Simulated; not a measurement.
# SiC2N4: gradients and densities at the nuclei, part 2 of 4

Aim: the electric field gradients, contact densities and, where there is spin, contact fields at the nuclei of SiC2N4, and how far they depend on positions and on the level of theory. The cell is an entry of the Crystallography Open Database (COD). Planned: a single point, then a relaxation, then r2SCAN, then a check of grid with width.

DFT, PBE, plane-wave PAW, default files, scalar-relativistic, as far as a step names no other. The steps go on from the part before.

**3. Ions relaxed at fixed cell**

Contents of input.yaml:

```yaml
crystal:
  lattice:
    - [6.1885, 0.0, 0.0]
    - [0.0, 6.1885, 0.0]
    - [0.0, 0.0, 6.1885]
  atoms:
    - { symbol: Si, position: [0.0, 0.0, 0.0] }
    - { symbol: Si, position: [0.5, 0.5, 0.5] }
    - { symbol: C, position: [0.75, 0.75, 0.75] }
    - { symbol: C, position: [0.75, 0.25, 0.25] }
    - { symbol: C, position: [0.25, 0.25, 0.75] }
    - { symbol: C, position: [0.25, 0.75, 0.25] }
    - { symbol: "N", position: [0.853, 0.853, 0.853] }
    - { symbol: "N", position: [0.647, 0.353, 0.353] }
    - { symbol: "N", position: [0.147, 0.147, 0.853] }
    - { symbol: "N", position: [0.353, 0.647, 0.353] }
    - { symbol: "N", position: [0.853, 0.147, 0.147] }
    - { symbol: "N", position: [0.647, 0.647, 0.647] }
    - { symbol: "N", position: [0.147, 0.853, 0.147] }
    - { symbol: "N", position: [0.353, 0.353, 0.647] }
kpoints:
  mp_grid: { grid: [5, 5, 5] }
scf:
  occupations: { method: fermi_dirac, width: 0.02 }
hamiltonian:
  xc: pbe
  pseudopotentials: { kind: paw }
output:
  forces: true
  stress: true
  populations: true
  efg:
    quadrupole_moments_barn: { "N": 0.02044 }
    contact_densities: true
relax:
  f_tol: 0.02
  max_steps: 60
```

On the command line:

```
dft run input.yaml --threads 1 --pin off --max-ram 2560MiB --backend cpu --events-out ev --progress --plain --runs-dir out
```

Log:

```text
Warning: output.stress: scf.convergence.dr2_threshold = 1e-7 eV (the SCF's general default) is looser than the 1.4e-9 eV advised for a printed stress (1e-10 eV for each atom of the cell: 14). What an SCF threshold leaves in a stress goes as its square root, and in the free energy as the threshold itself, and one threshold admits the most on a small cell: of the crystals measured, under no hybrid functional and no lock of the moments, on runs that ended without the residual-converged pass, on stresses that held no estimate of that error, the worst erred by over 100 MPa in a component at 1e-7 eV an atom and by under 5 at 1e-10. Every solve of this run answers to scf.convergence.dr2_threshold, and the tensor of one is reported: a single SCF on the reported geometry and on this run's grids (its basis.xc_grid and basis.ecutrho_ratio typed), with scf.convergence.dr2_threshold at 1.4e-9 eV or tighter, prints it and tightens no other solve. Else set scf.convergence.dr2_threshold to 1.4e-9 eV or tighter. The threshold is an SCF's pass mark: one that does not reach it within its budget of iterations ends unconverged, or closes short of it on a stop that the run arms, and scf.convergence.dr2_threshold's page says what that costs each kind of run
Warning: RAYON_NUM_THREADS=1 ignored (pool sized by the plan → 1); use --threads N
Engine: dft, aarch64-unknown-linux-gnu
Pseudopotentials: kind: paw
Pseudopotential: Si, paw, valence charge 4, recommended cutoff 420 eV (normal), Si.paw
Pseudopotential: C, paw, valence charge 4, recommended cutoff 420 eV (normal), C.paw
Pseudopotential: N, paw, valence charge 5, recommended cutoff 420 eV (normal), N.paw
Functional definition: PBE
  parameter kappa = 0.804
  parameter beta = 0.06672455060314922
  exchange = pbe_x(kappa = kappa, mu = beta*pi^2/3)
  correlation = pbe_c(beta = beta)
Crystal: 14 atoms, lattice volume = 237.004 Å³
Basis set: ecut = 420 eV, 4625 PW (Γ), exchange–correlation on 90×90×90 points (8 copies of the dense FFT grid, shifted against one another)
Bands: 46, of which v1, the nominal top of the filled ones, is band 32 counted from 1 (31 counted from 0)
Symmetry: 48 space group operations
Space group: Pn-3m (ITA 224), of the structure as read, at distance tolerance 6.2e-5 Å
k-points: 10 of 125
Non-local potential: Si, projectors of the file, l = 0: 2, l = 1: 2, l = 2: 2
Non-local potential: C, projectors of the file, l = 0: 2, l = 1: 2, l = 2: 1
Non-local potential: N, projectors of the file, l = 0: 2, l = 1: 2, l = 2: 1
PAW form: soft (Blöchl's): semilocal exchange-correlation on the pseudo side does not see the compensation charge
PAW one-centre angular grid: Si, 110 points (default); XC on 64 Gauss nodes
PAW one-centre angular grid: C, 110 points (default); XC on 64 Gauss nodes
PAW one-centre angular grid: N, 110 points (default); XC on 64 Gauss nodes
Initial density: superposition of atomic densities (neutral atoms: chi_scale 0, normalization atom), corrected by the library's trained network
Initial wavefunctions: pseudopotential atomic-orbital guess
Functional: x = pbe(κ = 0.804, μ = 0.2195149727645171), c = pbe(β = 0.06672455060314922)
SCF iter   1: F=—  HF=-5342.265267 eV  |F-HF|=—  |Δ(HF+E_count)|=         —  Δρ=4.99e-3  dr2=2.91e-2  ethr=1.77e-3  ⟨swp⟩=8.2  Hψ=2399  notcnv=0  defer=15
preconditioner: auto → Resta (q_TF=auto, 2.193 Å⁻¹)  ε∞=2.5  [insulator: Δε(μ)=4.208 eV  Ē_g=15.622 eV  σ=0.020 eV  W_gap=1.00  n_scr=32 (ndim 8)  ℏωp=19.3 eV  f_vac=0.358  D(μ)=0.00/eV (n_scr^D=0)  ε∞_Penn≈2.5]
SCF iter   2: F=—  HF=-5342.279269 eV  |F-HF|=—  |Δ(HF+E_count)|=   1.40e-2  Δρ=2.48e-3  dr2=8.25e-3  ethr=4.55e-5  ⟨swp⟩=2.4  Hψ=790  notcnv=0  defer=74
SCF iter   3: F=—  HF=-5342.285419 eV  |F-HF|=—  |Δ(HF+E_count)|=   6.15e-3  Δρ=3.51e-4  dr2=3.76e-4  ethr=1.29e-5  ⟨swp⟩=2.2  Hψ=750  notcnv=0  defer=74
SCF iter   4: F=—  HF=-5342.285392 eV  |F-HF|=—  |Δ(HF+E_count)|=   2.71e-5  Δρ=1.34e-4  dr2=3.62e-5  ethr=5.88e-7  ⟨swp⟩=2.0  Hψ=632  notcnv=0  defer=74
iter 5 did not close the SCF: its close was put off for the readings that it lacked (scf_convergence_deferred on its scf_iter line)
SCF iter   5: F=-5342.285418 eV  HF=-5342.285416 eV  |F-HF|=2.31e-6  |Δ(HF+E_count)|=   2.36e-5  Δρ=5.22e-5  dr2=6.26e-6  ethr=5.65e-8  ⟨swp⟩=2.0  Hψ=689  notcnv=0  defer=74
SCF iter   6: F=-5342.285420 eV  HF=-5342.285420 eV  |F-HF|=3.25e-7  |Δ(HF+E_count)|=   4.22e-6  Δρ=1.69e-5  dr2=4.72e-7  ethr=9.79e-9  ⟨swp⟩=3.0  Hψ=1670  notcnv=0
SCF 1 converged in 6 iterations: F = -5342.285420 eV  dr2 = 4.72e-7
relax step   1: F+E_penalty+E_count = -5342.28542009 eV  Δ(F+E_penalty+E_count) = +0.000e0 eV  max|allowed force component| = 5.171e0 eV/Å  Δτ_max = 0.0000 Å  (6 SCF iters, dr2 threshold 1.00e-5 eV, accepted)
Initial density: handed on by an earlier stage of this run
Initial wavefunctions: those handed on with the density
iter 1 solved again at ethr=1.55e-3 eV; its pass at ethr=3.10e-3 eV (dr2=9.90e-1 eV) is discarded
SCF iter   1: F=—  HF=-5343.994217 eV  |F-HF|=—  |Δ(HF+E_count)|=         —  Δρ=1.77e-2  dr2=9.86e-1  ethr=1.55e-3  ⟨swp⟩=1.0  Hψ=1802  notcnv=0  defer=75
preconditioner: auto → Resta (q_TF=auto, 2.193 Å⁻¹)  ε∞=2.6  [insulator: Δε(μ)=4.094 eV  Ē_g=15.219 eV  σ=0.020 eV  W_gap=1.00  n_scr=32 (ndim 8)  ℏωp=19.3 eV  f_vac=0.362  D(μ)=0.00/eV (n_scr^D=0)  ε∞_Penn≈2.6]
SCF iter   2: F=—  HF=-5343.696747 eV  |F-HF|=—  |Δ(HF+E_count)|=   2.97e-1  Δρ=5.37e-3  dr2=3.79e-2  ethr=1.54e-3  ⟨swp⟩=3.0  Hψ=730  notcnv=0  defer=75
SCF iter   3: F=—  HF=-5343.688273 eV  |F-HF|=—  |Δ(HF+E_count)|=   8.47e-3  Δρ=1.73e-3  dr2=3.05e-3  ethr=5.93e-5  ⟨swp⟩=2.5  Hψ=920  notcnv=0  defer=76
SCF iter   4: F=—  HF=-5343.687886 eV  |F-HF|=—  |Δ(HF+E_count)|=   3.87e-4  Δρ=5.57e-4  dr2=4.49e-4  ethr=4.76e-6  ⟨swp⟩=2.9  Hψ=732  notcnv=0  defer=76
SCF iter   5: F=-5343.687819 eV  HF=-5343.687818 eV  |F-HF|=9.75e-7  |Δ(HF+E_count)|=   6.77e-5  Δρ=5.98e-5  dr2=1.14e-5  ethr=1.56e-7  ⟨swp⟩=3.0  Hψ=1590  notcnv=0
SCF 2 converged in 5 iterations: F = -5343.687819 eV  dr2 = 1.14e-5
relax step   2: F+E_penalty+E_count = -5343.68781883 eV  Δ(F+E_penalty+E_count) = -1.402e0 eV  max|allowed force component| = 1.596e-1 eV/Å  Δτ_max = 0.0386 Å  (5 SCF iters, dr2 threshold 1.00e-4 eV, accepted)
SCF iter   1: F=—  HF=-5343.689642 eV  |F-HF|=—  |Δ(HF+E_count)|=         —  Δρ=5.49e-4  dr2=9.17e-4  ethr=1.56e-5  ⟨swp⟩=4.6  Hψ=1002  notcnv=0  defer=76
preconditioner: auto → Resta (q_TF=auto, 2.193 Å⁻¹)  ε∞=2.6  [insulator: Δε(μ)=4.182 eV  Ē_g=15.275 eV  σ=0.020 eV  W_gap=1.00  n_scr=32 (ndim 8)  ℏωp=19.3 eV  f_vac=0.356  D(μ)=0.00/eV (n_scr^D=0)  ε∞_Penn≈2.6]
SCF iter   2: F=—  HF=-5343.689266 eV  |F-HF|=—  |Δ(HF+E_count)|=   3.76e-4  Δρ=1.67e-4  dr2=4.56e-5  ethr=1.43e-6  ⟨swp⟩=2.8  Hψ=895  notcnv=0  defer=76
SCF iter   3: F=—  HF=-5343.689255 eV  |F-HF|=—  |Δ(HF+E_count)|=   1.07e-5  Δρ=5.80e-5  dr2=5.87e-6  ethr=7.12e-8  ⟨swp⟩=2.0  Hψ=689  notcnv=0  defer=76
SCF iter   4: F=-5343.689255 eV  HF=-5343.689255 eV  |F-HF|=1.08e-7  |Δ(HF+E_count)|=   3.04e-7  Δρ=1.83e-5  dr2=1.20e-6  ethr=2.49e-9  ⟨swp⟩=4.4  Hψ=1464  notcnv=0
SCF 3 converged in 4 iterations: F = -5343.689255 eV  dr2 = 1.20e-6
relax step   3: F+E_penalty+E_count = -5343.68925476 eV  Δ(F+E_penalty+E_count) = -1.436e-3 eV  max|allowed force component| = 8.497e-3 eV/Å  Δτ_max = 0.0012 Å  (4 SCF iters, dr2 threshold 1.59e-6 eV, accepted)
iter 1 solved again at ethr=1.88e-9 eV; its pass at ethr=3.10e-3 eV (dr2=1.20e-6 eV) is discarded
SCF iter   1: F=—  HF=-5343.689260 eV  |F-HF|=—  |Δ(HF+E_count)|=         —  Δρ=1.83e-5  dr2=1.20e-6  ethr=1.88e-9  ⟨swp⟩=1.0  Hψ=1200  notcnv=0  defer=76
preconditioner: auto → Resta (q_TF=auto, 2.193 Å⁻¹)  ε∞=2.6  [insulator: Δε(μ)=4.186 eV  Ē_g=15.277 eV  σ=0.020 eV  W_gap=1.00  n_scr=32 (ndim 8)  ℏωp=19.3 eV  f_vac=0.356  D(μ)=0.00/eV (n_scr^D=0)  ε∞_Penn≈2.6]
SCF iter   2: F=—  HF=-5343.689255 eV  |F-HF|=—  |Δ(HF+E_count)|=   5.42e-6  Δρ=1.13e-5  dr2=4.41e-7  ethr=1.88e-9  ⟨swp⟩=2.0  Hψ=435  notcnv=0  defer=76
SCF iter   3: F=-5343.689255 eV  HF=-5343.689255 eV  |F-HF|=6.41e-8  |Δ(HF+E_count)|=   7.67e-8  Δρ=5.98e-6  dr2=9.44e-8  ethr=1.56e-10  ⟨swp⟩=3.0  Hψ=1830  notcnv=0
SCF 4 converged in 3 iterations: F = -5343.689255 eV  dr2 = 9.44e-8
relax step   4: F+E_penalty+E_count = -5343.68925488 eV  Δ(F+E_penalty+E_count) = -1.159e-7 eV  max|allowed force component| = 8.572e-3 eV/Å  Δτ_max = 0.0000 Å  (3 SCF iters, accepted)
NSCF: frozen V_eff on 10 k-points
the band table was solved once a step of the walk had ended and its energy, with any forces and stress, was formed, with the checks that follow a solve (2649 applications of the Hamiltonian). They found nothing against the state; the energy, forces and stress were not computed again (output.eigenvalues in the input reference)
SCF converged after 3 iterations
Free energy (F): -5343.689255 eV
Harris-Foulkes:  -5343.689255 eV  (|F-HF|=6.41e-8)
Internal energy: -5343.689255 eV  (E = F + TS)
E sigma→0 (E₀):  -5343.689255 eV
Fermi energy:    2.775181 eV
--- Per-component energies (eV) ---
  E_band       = -500.093949
  E_kinetic    = 1576.628632
  E_local      = -4957.125168  (includes V_loc(G=0)·N_el)
  E_nonlocal   = 560.249121
  E_hartree    = 1739.609750
  E_xc         = -791.812025
  E_vxc        = -951.827447  (∫ρ·V_xc dr)
  E_paw        = -2460.739412  (= ΣΔE_a)
  E_vpaw       = -207.247402  (= ΣTr[D̂ρ^β])
  E_aug_tail   = 0.000937  (compensation charges beyond the density's cutoff)
  E_ewald      = -1010.501090
  E_smearing   = -0.000000  (= −TS)
  E_closure    = -0.000000  (closes the sum)
  Σ components = -5343.689255   (vs F -5343.689255, Δ=0.00e0)
--- Forces (eV/Å), atoms counted from 1 ---
  atom   1  Si    -0.00000000    -0.00000000     0.00000000
  atom   2  Si     0.00000000     0.00000000     0.00000000
  atom   3  C      0.00000000    -0.00000000    -0.00000000
  atom   4  C      0.00000000    -0.00000000     0.00000000
  atom   5  C      0.00000000    -0.00000000     0.00000000
  atom   6  C      0.00000000     0.00000000     0.00000000
  atom   7  N      0.00857223     0.00857223     0.00857223
  atom   8  N     -0.00857223     0.00857223     0.00857223
  atom   9  N     -0.00857223    -0.00857223     0.00857223
  atom  10  N      0.00857223    -0.00857223     0.00857223
  atom  11  N      0.00857223    -0.00857223    -0.00857223
  atom  12  N     -0.00857223    -0.00857223    -0.00857223
  atom  13  N     -0.00857223     0.00857223    -0.00857223
  atom  14  N      0.00857223     0.00857223    -0.00857223
  max |Σ_I F_I| component: 1.73e-18 eV/Å
--- Stress (GPa, compression-positive) ---
       37.856811       0.000000       0.000000
        0.000000      37.856811       0.000000
        0.000000       0.000000      37.856811
  P = ⅓ Tr σ = 37.8568 GPa (378.568 kbar)
--- PAW observables at the nuclei: V_zz in 10²¹ V/m², potentials from the cell's mean, atoms counted from 1 ---
  atom   1  Si V_zz =    -0.000000   η = 0.0000   by run symmetry: forbidden
            electrostatic potential = -1354.065001 V   contact ρ = 12802.728847 e/Å³
  atom   2  Si V_zz =    -0.000000   η = 0.0000   by run symmetry: forbidden
            electrostatic potential = -1354.065001 V   contact ρ = 12802.728847 e/Å³
  atom   3  C  V_zz =    -3.394048   η = 0.0000   by run symmetry: allowed
            electrostatic potential = -407.475397 V   contact ρ = 869.796865 e/Å³
  atom   4  C  V_zz =    -3.394048   η = 0.0000   by run symmetry: allowed
            electrostatic potential = -407.475397 V   contact ρ = 869.796865 e/Å³
  atom   5  C  V_zz =    -3.394048   η = 0.0000   by run symmetry: allowed
            electrostatic potential = -407.475397 V   contact ρ = 869.796865 e/Å³
  atom   6  C  V_zz =    -3.394048   η = 0.0000   by run symmetry: allowed
            electrostatic potential = -407.475397 V   contact ρ = 869.796865 e/Å³
  atom   7  N  V_zz =    +2.203209   η = 0.0000   by run symmetry: allowed   C_q = +1.0889 MHz
            electrostatic potential = -508.489397 V   contact ρ = 1412.544101 e/Å³
  atom   8  N  V_zz =    +2.203209   η = 0.0000   by run symmetry: allowed   C_q = +1.0889 MHz
            electrostatic potential = -508.489397 V   contact ρ = 1412.544101 e/Å³
  atom   9  N  V_zz =    +2.203209   η = 0.0000   by run symmetry: allowed   C_q = +1.0889 MHz
            electrostatic potential = -508.489397 V   contact ρ = 1412.544101 e/Å³
  atom  10  N  V_zz =    +2.203209   η = 0.0000   by run symmetry: allowed   C_q = +1.0889 MHz
            electrostatic potential = -508.489397 V   contact ρ = 1412.544101 e/Å³
  atom  11  N  V_zz =    +2.203209   η = 0.0000   by run symmetry: allowed   C_q = +1.0889 MHz
            electrostatic potential = -508.489397 V   contact ρ = 1412.544101 e/Å³
  atom  12  N  V_zz =    +2.203209   η = 0.0000   by run symmetry: allowed   C_q = +1.0889 MHz
            electrostatic potential = -508.489397 V   contact ρ = 1412.544101 e/Å³
  atom  13  N  V_zz =    +2.203209   η = 0.0000   by run symmetry: allowed   C_q = +1.0889 MHz
            electrostatic potential = -508.489397 V   contact ρ = 1412.544101 e/Å³
  atom  14  N  V_zz =    +2.203209   η = 0.0000   by run symmetry: allowed   C_q = +1.0889 MHz
            electrostatic potential = -508.489397 V   contact ρ = 1412.544101 e/Å³
--- Band table (eV; the first three rows and the last of 10) ---
  k-point 0: bands = ["-18.6570", "-18.0448", "-18.0448", "-18.0448", "-17.2688", "-16.2181", "-16.2181", "-16.2181", "-11.7966", "-10.6134", "-8.0104", "-8.0104", "-8.0104", "-7.3266", "-7.3266", "-7.3266", "-5.1674", "-5.1674", "-4.6021", "-4.6021", "-4.6021", "-4.2626", "-4.2626", "-4.2626", "-1.5573", "-1.5573", "-1.5573", "-1.4741", "-1.4741", "0.6599", "0.6599", "0.6599", "4.8463", "5.5621", "5.5621", "5.5621", "6.4449", "6.4449", "8.5421", "8.5421", "8.5421", "9.0697", "9.0697", "9.2097", "9.2097", "9.2097"]
  k-point 1: bands = ["-18.6192", "-18.1499", "-18.0446", "-18.0446", "-17.1284", "-16.3059", "-16.2182", "-16.2182", "-11.6908", "-10.7435", "-8.0295", "-8.0295", "-7.9196", "-7.3750", "-7.2978", "-7.2978", "-5.1225", "-5.1031", "-4.6659", "-4.6039", "-4.6039", "-4.3856", "-4.3093", "-4.3093", "-1.5368", "-1.4671", "-1.3990", "-1.3990", "-1.2617", "0.4357", "0.4748", "0.4748", "5.0431", "5.6296", "5.7933", "5.7933", "6.3089", "6.7252", "7.6985", "8.5435", "8.5435", "8.9318", "9.0236", "9.0236", "9.1494", "9.5172"]
  k-point 2: bands = ["-18.5096", "-18.3413", "-18.0444", "-18.0444", "-16.8390", "-16.5368", "-16.2184", "-16.2184", "-11.4129", "-11.0566", "-8.0578", "-8.0578", "-7.7166", "-7.5136", "-7.2533", "-7.2533", "-4.9964", "-4.9203", "-4.8224", "-4.6540", "-4.6071", "-4.6071", "-4.3810", "-4.3810", "-1.4933", "-1.4656", "-1.0723", "-1.0723", "-0.7398", "-0.1071", "0.1087", "0.1087", "5.5542", "5.8903", "5.9926", "6.2562", "6.2562", "6.6380", "7.4190", "8.1813", "8.1813", "8.2453", "9.0826", "9.0826", "9.3895", "9.7818"]
  k-point 9: bands = ["-18.6036", "-18.1326", "-18.0532", "-18.0532", "-17.1703", "-16.2813", "-16.2177", "-16.2177", "-11.7157", "-10.7112", "-8.0163", "-8.0163", "-7.9578", "-7.3636", "-7.3441", "-7.3441", "-4.9086", "-4.9086", "-4.8287", "-4.8139", "-4.8139", "-4.2720", "-4.2720", "-4.1950", "-1.4755", "-1.4755", "-1.4278", "-1.2685", "-1.2685", "0.4019", "0.4019", "0.6285", "5.3870", "5.6029", "5.6029", "6.5698", "6.5698", "6.8934", "7.4246", "7.4246", "8.1177", "8.3135", "8.3135", "8.8755", "8.8755", "9.2237"]
--- Relaxed structure (4 steps of the walk, 4 accepted, 0 SCFs on fresh bases) ---
  F+E_penalty+E_count = -5343.68925488 eV   max|allowed force component| = 8.572e-3 eV/Å
  atoms:
    - { symbol: Si, position: [-3.7542059782042404e-21, -3.7542059782043945e-20, -1.188831893098061e-19] }
    - { symbol: Si, position: [0.49999999999999994, 0.49999999999999994, 0.49999999999999994] }
    - { symbol: C, position: [0.7499999999999999, 0.7499999999999999, 0.7499999999999999] }
    - { symbol: C, position: [0.7499999999999999, 0.24999999999999997, 0.24999999999999997] }
    - { symbol: C, position: [0.24999999999999997, 0.24999999999999997, 0.7499999999999999] }
    - { symbol: C, position: [0.24999999999999997, 0.7499999999999999, 0.24999999999999997] }
    - { symbol: N, position: [0.8567194647486454, 0.8567194647486454, 0.8567194647486454] }
    - { symbol: N, position: [0.6432805352513544, 0.3567194647486456, 0.3567194647486456] }
    - { symbol: N, position: [0.1432805352513544, 0.1432805352513544, 0.8567194647486454] }
    - { symbol: N, position: [0.3567194647486456, 0.6432805352513544, 0.3567194647486456] }
    - { symbol: N, position: [0.8567194647486454, 0.1432805352513544, 0.1432805352513544] }
    - { symbol: N, position: [0.6432805352513544, 0.6432805352513544, 0.6432805352513544] }
    - { symbol: N, position: [0.1432805352513544, 0.8567194647486454, 0.1432805352513544] }
    - { symbol: N, position: [0.3567194647486456, 0.3567194647486456, 0.6432805352513544] }
--- Löwdin populations: 14 sites ---
  site symbol       q [e]
     0     Si      2.3226
     1     Si      2.3226
     2      C      3.5282
     3      C      3.5282
     4      C      3.5282
     5      C      3.5282
     6      N      5.5249
     7      N      5.5249
     8      N      5.5249
     9      N      5.5249
    10      N      5.5249
    11      N      5.5249
    12      N      5.5249
    13      N      5.5249
  spilling = 0.016286 (of n_electrons = 64.000000)
```

It took 18 s on 1 thread of Arm Neoverse V2, shared host; peak memory 0.48 GiB.

The steps of the relaxation:

```csv
step,energy change (eV),largest force component (eV/Å)
1,0.0000,5.171
2,-1.4024,0.160
3,-1.4038,0.008
4,-1.4038,0.009
```

Largest displacement: 0.040 Å (atom 8 and its like, N); mean 0.023 Å.

State: gap on the mesh 4.19 eV, largest force 0.015 eV/Å, pressure 37.9 GPa.

Against step 2 (V_zz in 10²¹ V/m²):

```csv
site,atoms,"V_zz, PBE","V_zz, PBE relaxed","η, PBE","η, PBE relaxed"
Si,"1, 2",0.00,0.00,–,–
C,"3, 4, 5, …",-3.63,-3.39,0.00,0.00
N,"7, 8, 9, …",1.98,2.20,0.00,0.00
```

The printed gradients, by site:

| site | atoms | first shell | V_zz (10²¹ V/m²) | η | C_Q (MHz) |
| --- | --- | --- | --- | --- | --- |
| Si | 1, 2 | 4 N at 1.54 Å | 0.00 | – | – |
| C | 3, 4, 5, 6 | 2 N at 1.14 Å, angle 180° | -3.39 | 0.00 | – |
| N | 7, 8, 9, 10, … | 1 C at 1.14 Å, 1 Si at 1.54 Å, angle 180° | 2.20 | 0.00 | 1.09 (¹⁴N) |

Direction of the V_zz axis (Cartesian unit vector):

```csv
site,atom,x,y,z
C,3,0.58,0.58,0.58
N,7,0.58,0.58,0.58
```

The sizes of the gradients above 0.15 moved by 11 % at N (1.98 to 2.20).

[end of part 2 of 4]
